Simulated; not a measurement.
**SnO₂: a line through an energy map**

One line of a two-coordinate grid on SnO₂ (Fd-3m, No. 227; 12 atoms in the cell): shift of Sn1 along [0 0 1] is varied, at shift of Sn1 along [1 0 0] = −0.534 Å.

Method: DFT PBE, scalar-relativistic, plane waves, PAW.

4 further runs of the same task are left out: 1 that didn't finish, 3 set aside as unsound or not needed.

### Step 1. The structure to begin with

Symmetry: Fd-3m, No. 227, cubic system. The conventional cell has a = 9.044 Å, b = 9.044 Å, c = 9.044 Å, α = 90.00°, β = 90.00°, γ = 90.00°. Sn (site symmetry -3m) is surrounded by 6 O at 2.13 Å. O (site symmetry 3m) has 3 Sn at 2.13 Å as nearest neighbours.

As a file:

```xyz
12
Lattice="0.0000 4.5221 4.5221 4.5221 0.0000 4.5221 4.5221 4.5221 0.0000" Properties=species:S:1:pos:R:3 pbc="T T T"
Sn    3.3916    3.3916    1.1305
Sn    1.1305    3.3916    3.3916
Sn    3.3916    1.1305    3.3916
Sn    1.1305    1.1305    1.1305
O     8.0588    8.0588    8.0588
O     5.5074    8.0588    5.5074
O     5.5074    5.5074    8.0588
O     8.0588    5.5074    5.5074
O     3.2463    5.7978    5.7978
O     5.7978    5.7978    3.2463
O     5.7978    3.2463    5.7978
O     3.2463    3.2463    3.2463
```

It goes back to an entry of the Materials Project, which need not be the stable form.

It is the result of an earlier relaxation at this level (volume 15.41 Å³/atom; gap on the mesh: 1.85 eV).

### Step 2. The scan

Atoms count from 1 in the order of the input.

One atom moved over a plane, all else fixed.

First coordinate, shift of Sn1 along [1 0 0]: 11 values from −0.890 Å. Second coordinate, shift of Sn1 along [0 0 1]: 11 values from −0.890 Å.

Nothing else is relaxed (all other atoms fixed). Energies count from the relaxed crystal. Points are written as (first, second).

### Step 3. Point (−0.534 Å, −0.534 Å)

File input.yaml:

```yaml
crystal:
  lattice:
    - [0.0, 4.5220682583, 4.5220682583]
    - [4.5220682583, 0.0, 4.5220682583]
    - [4.5220682583, 4.5220682583, 0.0]
  atoms:
    - { symbol: Sn, position: [0.125, 0.0069124415, 0.625] }
    - { symbol: Sn, position: [0.625, 0.125, 0.125] }
    - { symbol: Sn, position: [0.125, 0.625, 0.125] }
    - { symbol: Sn, position: [0.125, 0.125, 0.125] }
    - { symbol: O, position: [0.8910551956, 0.8910551956, 0.8910551956] }
    - { symbol: O, position: [0.8910551956, 0.3268344131, 0.8910551956] }
    - { symbol: O, position: [0.8910551956, 0.8910551956, 0.3268344131] }
    - { symbol: O, position: [0.3268344131, 0.8910551956, 0.8910551956] }
    - { symbol: O, position: [0.9231655869, 0.3589448044, 0.3589448044] }
    - { symbol: O, position: [0.3589448044, 0.3589448044, 0.9231655869] }
    - { symbol: O, position: [0.3589448044, 0.9231655869, 0.3589448044] }
    - { symbol: O, position: [0.3589448044, 0.3589448044, 0.3589448044] }
basis:
  ecutwfc: 420
kpoints:
  mp_grid: { grid: [6, 6, 6] }
hamiltonian:
  xc: pbe
  pseudopotentials: { kind: paw, paw: { folder: soft_1 } }
scf:
  occupations: { method: gaussian, width: 0.05 }
output:
  forces: true
  stress: true
  eigenvalues: true
  write_density: true
  write_potential: true
  elf: true
  volumetric_format: npy
```

The run is started by

```bash
dft run input.yaml --threads 4 --pin off --max-ram 8192MiB --backend cpu --events-out ev --progress --plain --runs-dir out
```

What it wrote, shortened:

```text
Warning: RAYON_NUM_THREADS=4 ignored (pool sized by the plan → 4); use --threads N
[...]
Pseudopotentials: kind: paw
Pseudopotential: Sn, paw, valence charge 14, recommended cutoff 420 eV (normal), <dir>
Pseudopotential: O, paw, valence charge 6, recommended cutoff 420 eV (normal), <dir>
Functional definition: PBE
[...]
Crystal: 12 atoms, lattice volume = 184.944 Å³
Basis set: ecut = 420 eV, 3695 PW (Γ), exchange–correlation on 90×90×90 points (8 copies of the dense FFT grid, shifted against one another)
Bands: 64, of which v1, the nominal top of the filled ones, is band 52 counted from 1 (51 counted from 0)
Symmetry: 2 space group operations
Space group: C2 (ITA 5), of the structure as read, at distance tolerance 5.7e-5 Å
k-points: 68 of 216 (time reversal used)
[...]
SCF iter   1: F=—  HF=-28631.202256 eV  |F-HF|=—  |Δ(HF+E_count)|=         —  Δρ=6.47e-2  dr2=6.98e0  ethr=3.10e-3  ⟨swp⟩=6.1  Hψ=18198  notcnv=0  defer=46
[...]
SCF iter  11: F=-28629.370670 eV  HF=-28629.370670 eV  |F-HF|=2.01e-7  |Δ(HF+E_count)|=   2.99e-6  Δρ=7.16e-6  dr2=8.92e-8  ethr=9.62e-11  ⟨swp⟩=19.8  Hψ=40733  notcnv=0
[...]
SCF converged after 11 iterations
Free energy (F): -28629.370670 eV
[...]
E sigma→0 (E₀):  -28629.370670 eV
Fermi energy:    6.480457 eV
[...]
--- Forces (eV/Å), atoms counted from 1 ---
  atom   1  Sn     7.99970965     0.00000000     7.99970965
  atom   2  Sn     2.90276156     0.00000000     2.90276156
  atom   3  Sn     0.56575394     4.37084222    -1.22000459
  atom   4  Sn    -1.22000459    -4.37084222     0.56575394
  atom   5  O      2.31393399     0.36952393    -8.72948905
  atom   6  O     -0.33287596     0.49023385    -1.06775829
  atom   7  O     -0.25199931     0.15723035    -0.48377904
  atom   8  O     -0.81843892    -0.49315616    -0.87791071
[...]
--- Stress (GPa, compression-positive) ---
       12.023816       2.617646     -12.286010
        2.617646       0.903941      -2.617646
      -12.286010      -2.617646      12.023816
  P = ⅓ Tr σ = 8.3172 GPa (83.172 kbar)
--- Band table (eV; the first three rows and the last of 68) ---
[...]
```

Wall time 52 s (4 threads of Arm Neoverse N1, shared host); peak memory 0.9 GiB.

The maps below are laid out on this run's own conventional cell (a, b, c = 11.077, 6.395, 6.395 Å).

Density in a lattice plane of the grid's cell (edges 11.08 and 6.40 Å, at 0.000 of the third edge), which holds Sn and O.

Ten even steps from '0' (0.01 e/Å³) to '9' (10.09 e/Å³):
```
004720000000001750000000
015300000000002300000000
000000000000000000000121
000000000000000000003971
000000000000000000017930
000000000000000000012100
000320000000000351000000
005710000000002740000000
014100000000001100000000
000000000000000000000100
000000000000000000000100
000110000000000141000000
```
Columns run along the first of these edges and rows up along the second, over one cell in 24 and 12 even steps from the bottom left corner. Atoms in the plane (fractional): Sn at (0.88, 0.62), O at (0.11, 0.89), O at (0.11, 0.33), O at (0.64, 0.92), O at (0.64, 0.36).

ELF in the same plane.

Ten even steps from '0' (0.00) to '9' (0.86):
```
177598100000059579311100
397994000000289994000111
389830000000489830001212
243000000000143000011002
000034100000000034220011
003898400000003898321210
049998200000049979311100
397595000000189577100111
598951000000389961001222
476311000000245211112222
111254200000011367422221
016998300000015989522210
```
Columns run along the first of these edges and rows up along the second, over one cell in 24 and 12 even steps from the bottom left corner. Atoms in the plane (fractional): Sn at (0.88, 0.62), O at (0.11, 0.89), O at (0.11, 0.33), O at (0.64, 0.92), O at (0.64, 0.36).

Both are smooth fields of the valence electrons: close to the nuclei they are not physical.

Maxima of ELF outside the ion cores: 0.88 beside O, off the lines to its neighbours, 0.6 Å from O; 0.85 in the shell around O, 0.6 Å from O.

On the map this point reads 4.7 eV.

### Step 4. The run at (−0.534 Å, −0.356 Å)

input.yaml, as its differences from that of step 3:

```diff
@@ -6,3 +6,3 @@
   atoms:
-    - { symbol: Sn, position: [0.125, 0.0069124415, 0.625] }
+    - { symbol: Sn, position: [0.1446812598, 0.0265937012, 0.6053187402] }
     - { symbol: Sn, position: [0.625, 0.125, 0.125] }
@@ -31,5 +31 @@
   eigenvalues: true
-  write_density: true
-  write_potential: true
-  elf: true
-  volumetric_format: npy
```

The run is started by

```bash
dft run input.yaml --threads 4 --pin off --max-ram 8192MiB --backend cpu --events-out ev --progress --plain --runs-dir out
```

What it wrote, shortened:

```text
[...]
SCF converged after 12 iterations
Free energy (F): -28630.071830 eV
[...]
E sigma→0 (E₀):  -28630.071830 eV
Fermi energy:    6.457975 eV
[...]
--- Forces (eV/Å), atoms counted from 1 ---
  atom   1  Sn    15.80939174     1.72962705     0.73436990
  atom   2  Sn     1.57553813    -0.01376966     3.39949538
  atom   3  Sn     0.46781268     2.86756439    -0.79229692
  atom   4  Sn    -1.36959841    -4.58142044     0.42025397
  atom   5  O     -0.02388773     0.03396633    -3.11042119
  atom   6  O     -0.23587795     0.51374979    -0.89169479
  atom   7  O     -0.18010107     0.22356844    -0.43846870
  atom   8  O     -0.78336695    -0.32063211    -0.62612170
[...]
--- Stress (GPa, compression-positive) ---
       16.521373       2.943695      -9.037570
        2.943696       0.583743      -1.265119
       -9.037571      -1.265119       4.634927
  P = ⅓ Tr σ = 7.2467 GPa (72.467 kbar)
--- Band table (eV; the first three rows and the last of 112) ---
[...]
```

Wall time 70 s (4 threads of Arm Neoverse N1, shared host); peak memory 1.1 GiB.

Energy on the map's scale: 4.0 eV.

### Step 5. The run at (−0.534 Å, −0.178 Å)

input.yaml, as its differences from that of step 4:

```diff
@@ -6,3 +6,3 @@
   atoms:
-    - { symbol: Sn, position: [0.1446812598, 0.0265937012, 0.6053187402] }
+    - { symbol: Sn, position: [0.1643625195, 0.046274961, 0.5856374805] }
     - { symbol: Sn, position: [0.625, 0.125, 0.125] }
```

The run is started by

```bash
dft run input.yaml --threads 4 --pin off --max-ram 8192MiB --backend cpu --events-out ev --progress --plain --runs-dir out
```

What it wrote, shortened:

```text
[...]
SCF converged after 12 iterations
Free energy (F): -28629.866985 eV
[...]
E sigma→0 (E₀):  -28629.866985 eV
Fermi energy:    6.477809 eV
[...]
--- Forces (eV/Å), atoms counted from 1 ---
  atom   1  Sn    21.59294243     2.97488166    -2.55045150
  atom   2  Sn     0.11193612    -0.01287108     3.99797678
  atom   3  Sn     0.41759038     1.40317708    -0.37491591
  atom   4  Sn    -1.47230788    -4.70435152     0.22535024
  atom   5  O     -0.69278131     0.03254414    -0.73513476
  atom   6  O     -0.11405157     0.53992769    -0.72157248
  atom   7  O     -0.08867266     0.30078271    -0.40359145
  atom   8  O     -0.72775097    -0.16332773    -0.38826486
[...]
--- Stress (GPa, compression-positive) ---
       21.936510       3.367532      -6.475171
        3.367533       0.556397      -0.315096
       -6.475173      -0.315096       0.965103
  P = ⅓ Tr σ = 7.8193 GPa (78.193 kbar)
--- Band table (eV; the first three rows and the last of 112) ---
[...]
```

Run time: 68 s. Hardware: 4 threads of Arm Neoverse N1, shared host; peak memory 1.1 GiB.

That is 4.2 eV from the zero.

### Step 6. Grid point (−0.534 Å, 0.000 Å)

input.yaml, as its differences from that of step 5:

```diff
@@ -6,3 +6,3 @@
   atoms:
-    - { symbol: Sn, position: [0.1643625195, 0.046274961, 0.5856374805] }
+    - { symbol: Sn, position: [0.1840437793, 0.0659562207, 0.5659562207] }
     - { symbol: Sn, position: [0.625, 0.125, 0.125] }
```

The run is started by

```bash
dft run input.yaml --threads 4 --pin off --max-ram 8192MiB --backend cpu --events-out ev --progress --plain --runs-dir out
```

What it wrote, shortened:

```text
[...]
SCF converged after 12 iterations
Free energy (F): -28629.281077 eV
[...]
E sigma→0 (E₀):  -28629.281077 eV
Fermi energy:    6.502298 eV
[...]
--- Forces (eV/Å), atoms counted from 1 ---
  atom   1  Sn    25.33685482     3.86398784    -3.86398784
  atom   2  Sn    -1.51780360    -0.00032103     4.72797072
  atom   3  Sn     0.41111357    -0.03492594     0.03492594
  atom   4  Sn    -1.51780360    -4.72797072     0.00032103
  atom   5  O     -0.66303643     0.16455528     0.05053922
  atom   6  O      0.01955122     0.56823255    -0.56823255
  atom   7  O      0.01899803     0.38234459    -0.38234459
  atom   8  O     -0.66303643    -0.05053922    -0.16455528
[...]
--- Stress (GPa, compression-positive) ---
       26.406656       3.572955      -3.572955
        3.572957       0.579940       0.360009
       -3.572957       0.360009       0.579940
  P = ⅓ Tr σ = 9.1888 GPa (91.888 kbar)
--- Band table (eV; the first three rows and the last of 68) ---
[...]
```

Run time: 42 s. Hardware: 4 threads of Arm Neoverse N1, shared host; peak memory 0.88 GiB.

On the map this point reads 4.8 eV.

### Step 7. Grid point (−0.534 Å, 0.178 Å)

input.yaml, as its differences from that of step 6:

```diff
@@ -6,3 +6,3 @@
   atoms:
-    - { symbol: Sn, position: [0.1840437793, 0.0659562207, 0.5659562207] }
+    - { symbol: Sn, position: [0.203725039, 0.0856374805, 0.546274961] }
     - { symbol: Sn, position: [0.625, 0.125, 0.125] }
```

The run is started by

```bash
dft run input.yaml --threads 4 --pin off --max-ram 8192MiB --backend cpu --events-out ev --progress --plain --runs-dir out
```

What it wrote, shortened:

```text
Warning: RAYON_NUM_THREADS=4 ignored (pool sized by the plan → 4); use --threads N
[...]
[... 4 set-up lines as earlier in the session ...]
[...]
Crystal: 12 atoms, lattice volume = 184.944 Å³
Basis set: ecut = 420 eV, 3695 PW (Γ), exchange–correlation on 90×90×90 points (8 copies of the dense FFT grid, shifted against one another)
Bands: 64, of which v1, the nominal top of the filled ones, is band 52 counted from 1 (51 counted from 0)
Symmetry: 1 space group operations
Space group: P1 (ITA 1), of the structure as read, at distance tolerance 5.7e-5 Å
k-points: 112 of 216 (time reversal used)
[...]
SCF converged after 12 iterations
Free energy (F): -28628.487209 eV
[...]
E sigma→0 (E₀):  -28628.487209 eV
Fermi energy:    6.528090 eV
[...]
--- Forces (eV/Å), atoms counted from 1 ---
  atom   1  Sn    26.61278641     4.48088414    -5.26915816
  atom   2  Sn    -3.36304194     0.02136338     5.62490370
  atom   3  Sn     0.44556593    -1.45304621     0.44532247
  atom   4  Sn    -1.50173084    -4.65083585    -0.23207168
  atom   5  O     -0.37376752     0.33857729     0.10398378
  atom   6  O      0.15757876     0.59879511    -0.44172107
  atom   7  O      0.14129737     0.45992651    -0.37820653
  atom   8  O     -0.59104175     0.01505180     0.04609797
[...]
--- Stress (GPa, compression-positive) ---
       28.779571       3.350512      -0.225372
        3.350515       0.548468       0.664556
       -0.225375       0.664557       3.991862
  P = ⅓ Tr σ = 11.1066 GPa (111.066 kbar)
--- Band table (eV; the first three rows and the last of 112) ---
[...]
```

Run time: 67 s. Hardware: 4 threads of Arm Neoverse N1, shared host; peak memory 1.1 GiB.

That is 5.6 eV from the zero.

### Step 8. The run at (−0.534 Å, 0.356 Å)

input.yaml, as its differences from that of step 7:

```diff
@@ -6,3 +6,3 @@
   atoms:
-    - { symbol: Sn, position: [0.203725039, 0.0856374805, 0.546274961] }
+    - { symbol: Sn, position: [0.2234062988, 0.1053187402, 0.5265937012] }
     - { symbol: Sn, position: [0.625, 0.125, 0.125] }
```

The run is started by

```bash
dft run input.yaml --threads 4 --pin off --max-ram 8192MiB --backend cpu --events-out ev --progress --plain --runs-dir out
```

What it wrote, shortened:

```text
[...]
SCF converged after 12 iterations
Free energy (F): -28627.242642 eV
[...]
E sigma→0 (E₀):  -28627.242642 eV
Entropy (-TS):   -0.000000 eV (-0.000 meV/atom)
Fermi energy:    6.556436 eV
[...]
--- Forces (eV/Å), atoms counted from 1 ---
  atom   1  Sn    25.03738746     5.03242828    -9.45498282
  atom   2  Sn    -5.50144105     0.05109225     6.72467261
  atom   3  Sn     0.52095764    -2.85184713     0.86547635
  atom   4  Sn    -1.42637940    -4.48092685    -0.45069610
  atom   5  O     -0.02008048     0.51197747    -0.13502135
  atom   6  O      0.29976151     0.63137107    -0.35346844
  atom   7  O      0.27900935     0.52231542    -0.39481814
  atom   8  O     -0.50375952     0.05554927     0.23705652
[...]
--- Stress (GPa, compression-positive) ---
       28.944577       2.582781       3.333027
        2.582784       0.522161       0.305058
        3.333025       0.305059      12.448565
  P = ⅓ Tr σ = 13.9718 GPa (139.718 kbar)
--- Band table (eV; the first three rows and the last of 112) ---
[...]
```

Wall time 63 s (4 threads of Arm Neoverse N1, shared host); peak memory 1.1 GiB.

Energy on the map's scale: 6.8 eV.

[end of part 1 of 2]
